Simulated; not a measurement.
**OsRu: substituted relatives**

The structure type of OsRu is kept and its elements are changed: Ru → Ti; Ru → Si. Wanted are volume, gap and formation energy of each.

Program: an electronic-structure code. Level of theory: DFT PBE, scalar-relativistic, plane waves, PAW. These are calculated values, not measurements.

1 further run of the same task is left out (set aside as unsound or not needed).

## (1) Starting point

Symmetry: P-6m2, No. 187, hexagonal system. The conventional cell has a = 2.735 Å, b = 2.735 Å, c = 4.328 Å, α = 90.00°, β = 90.00°, γ = 120.00°. Around Ru (site symmetry -6m2) lie 6 Os at 2.68 Å and 6 Ru at 2.74 Å. Os (site symmetry -6m2) has 6 Ru at 2.68 Å and 6 Os at 2.74 Å as nearest neighbours.

Coordinates:

```xyz
2
Lattice="2.7352 0.0000 0.0000 -1.3676 2.3687 0.0000 0.0000 0.0000 4.3281" Properties=species:S:1:pos:R:3 pbc="T T T"
Ru    0.0000    1.5792    0.0000
Os    1.3676    0.7896    2.1640
```

It goes back to an entry of the Materials Project, which need not be the stable form.

This cell was relaxed beforehand with the same method: volume 14.02 Å³/atom, gap on the mesh none (metal).

## (2) Ru → Ti: the starting cell

TiOs starts from the relaxed positions of OsRu, with all lengths scaled by 1.033, a guess from tabulated radii.

## (3) A first look at the start (TiOs)

File input.yaml:

```yaml
crystal:
  lattice:
    - [2.8249236401, 0.0, 0.0]
    - [-1.41246182, 2.4464556361, 0.0]
    - [0.0, 0.0, 4.4700612829]
  atoms:
    - { symbol: Ti, position: [0.3333333333, 0.6666666667, 0.0] }
    - { symbol: Os, position: [0.6666666667, 0.3333333333, 0.5] }
basis:
  ecutwfc: 420
kpoints:
  mp_grid: { grid: [9, 9, 4] }
hamiltonian:
  xc: pbe
scf:
  occupations: { method: gaussian, width: 0.1 }
output:
  forces: true
  stress: true
  eigenvalues: true
```

On the command line:

```console
> dft run input.yaml --threads 1 --pin off --max-ram 1331MiB --backend cpu --events-out ev --progress --plain --runs-dir out
```

Standard output, cut to the lines that bear on the results:

```text
Warning: RAYON_NUM_THREADS=1 ignored (pool sized by the plan → 1); use --threads N
[...]
Pseudopotentials: kind: paw
Pseudopotential: Ti, paw, valence charge 12, recommended cutoff 420 eV (normal), Ti.paw
Pseudopotential: Os, paw, valence charge 16, recommended cutoff 420 eV (normal), Os.paw
Functional definition: PBE
[...]
Crystal: 2 atoms, lattice volume = 30.893 Å³
Basis set: ecut = 420 eV, 603 PW (Γ), exchange–correlation on 40×40×60 points (8 copies of the dense FFT grid, shifted against one another)
Bands: 18, of which v1, the nominal top of the filled ones, is band 14 counted from 1 (13 counted from 0)
Symmetry: 12 space group operations
Space group: P-6m2 (ITA 187), of the structure as read, at distance tolerance 3.1e-5 Å
[...]
SCF converged after 7 iterations
Free energy (F): -13884.397444 eV
[...]
E sigma→0 (E₀):  -13884.390996 eV
Entropy (-TS):   -0.012895 eV (-6.448 meV/atom)
Fermi energy:    19.023350 eV
[...]
--- Forces (eV/Å), atoms counted from 1 ---
  atom   1  Ti     0.00000000    -0.00000000     0.00000000
  atom   2  Os     0.00000000     0.00000000     0.00000000
[...]
--- Stress (GPa, compression-positive) ---
        0.981926       0.000000       0.000000
        0.000000       0.981926       0.000000
        0.000000       0.000000     -14.526266
  P = ⅓ Tr σ = -4.1875 GPa (-41.875 kbar)
--- Band table (eV; the first three rows and the last of 36) ---
  k-point 0: bands = ["-66.6470", "-37.7088", "-25.9813", "-25.8764", "-25.8764", "-13.9466", "-13.6225", "-13.6225", "10.6029", "14.1316", "17.2098", "17.2098", "18.9488", "19.2191", "19.2191", "19.8305", "19.9660", "19.9660"]
[...]
```

Wall time 2.5 s (1 thread of an x86-64 CPU, shared host); peak memory 0.41 GiB.

The probe gives pressure -4.2 GPa, largest force 0.00 eV/Å, gap on this mesh none (metal). The gap decides the next run's mesh: 18×18×10 points.

[end of part 1 of 3]
